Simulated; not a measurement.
# Mo2Ru: one candidate of a structure search, part 3 of 4

The task: take a trial cell of Mo2Ru to zero force and stress.

DFT PBE, scalar-relativistic, plane waves, PAW. The steps go on from the part before.

### 4 Spin check on a coarse mesh

File input.yaml:

```yaml
crystal:
  lattice:
    - [2.7550833789, 0.0, 0.0]
    - [-1.3775416895, 2.3859721957, 0.0]
    - [0.0, 0.0, 13.8884547151]
  atoms:
    - { symbol: Mo, position: [0.3333333333, 0.6666666667, 0.5], spin: 1.0 }
    - { symbol: Mo, position: [0.6666666667, 0.3333333333, 0.0], spin: 1.0 }
    - { symbol: Mo, position: [0.6666666667, 0.3333333333, 0.3221630164], spin: 1.0 }
    - { symbol: Mo, position: [0.6666666667, 0.3333333333, 0.6778369836], spin: 1.0 }
    - { symbol: Ru, position: [0.3333333333, 0.6666666667, 0.8380271082], spin: 1.0 }
    - { symbol: Ru, position: [0.3333333333, 0.6666666667, 0.1619728918], spin: 1.0 }
basis:
  ecutwfc: 420
kpoints:
  mp_grid: { grid: [6, 6, 2] }
hamiltonian:
  xc: pbe
scf:
  occupations: { method: gaussian, width: 0.1 }
  lower_state_search: "off"
output:
  forces: true
  stress: true
  eigenvalues: true
  populations: true
magnetization:
  spin_polarized: true
```

On the command line:

```sh
dft run input.yaml --threads 1 --pin off --max-ram 2560MiB --backend cpu --events-out ev --progress --plain --runs-dir out
```

The log of the run, cut to the lines that bear on the results:

```text
[...]
SCF converged after 17 iterations
Magnetization: 0.0000 μB (44.0000 up, 44.0000 down)
Absolute magnetization: 0.0000 μB (∫|ρ↑−ρ↓|, with the PAW one-centre terms)
Spin contamination: 0.0000 ħ² per cell (⟨S²⟩ above its minimum at these occupations)
[...]
       -0.000000       0.117051      -0.000000
        0.000000      -0.000000      -0.151572
  P = ⅓ Tr σ = 0.0275 GPa (0.275 kbar)
--- Band table (eV; the first three rows and the last of 28) ---
[...]
--- Löwdin populations: 6 sites ---
  site symbol       q [e]    m [muB]
     0     Mo     13.9232     0.0000
     1     Mo     13.9050    -0.0000
     2     Mo     13.9181    -0.0000
     3     Mo     13.9181    -0.0000
     4     Ru     15.9493     0.0000
     5     Ru     15.9493     0.0000
  spilling = 0.004966 (of n_electrons = 88.000000)
```

It took 24 s on 1 thread of Arm Neoverse V1, shared host; peak memory 0.39 GiB.

Per atom:

| atom | Löwdin electrons |
| --- | --- |
| Mo1 | 13.92 |
| Mo2 | 13.91 |
| Mo3 | 13.92 |
| Mo4 | 13.92 |
| Ru5 | 15.95 |
| Ru6 | 15.95 |

The Löwdin counts miss 0.44 of the 88 electrons, which the atomic orbitals do not span, so they are no charges.

The same cell is solved with trial moments on Mo and Ru. The largest site moment that stays is 0.00 μB and the cell's total 0.00 μB. The workflow keeps spin only above 0.25 μB on a site, so the next run goes without spin.

(Part 3 of 4 ends here.)
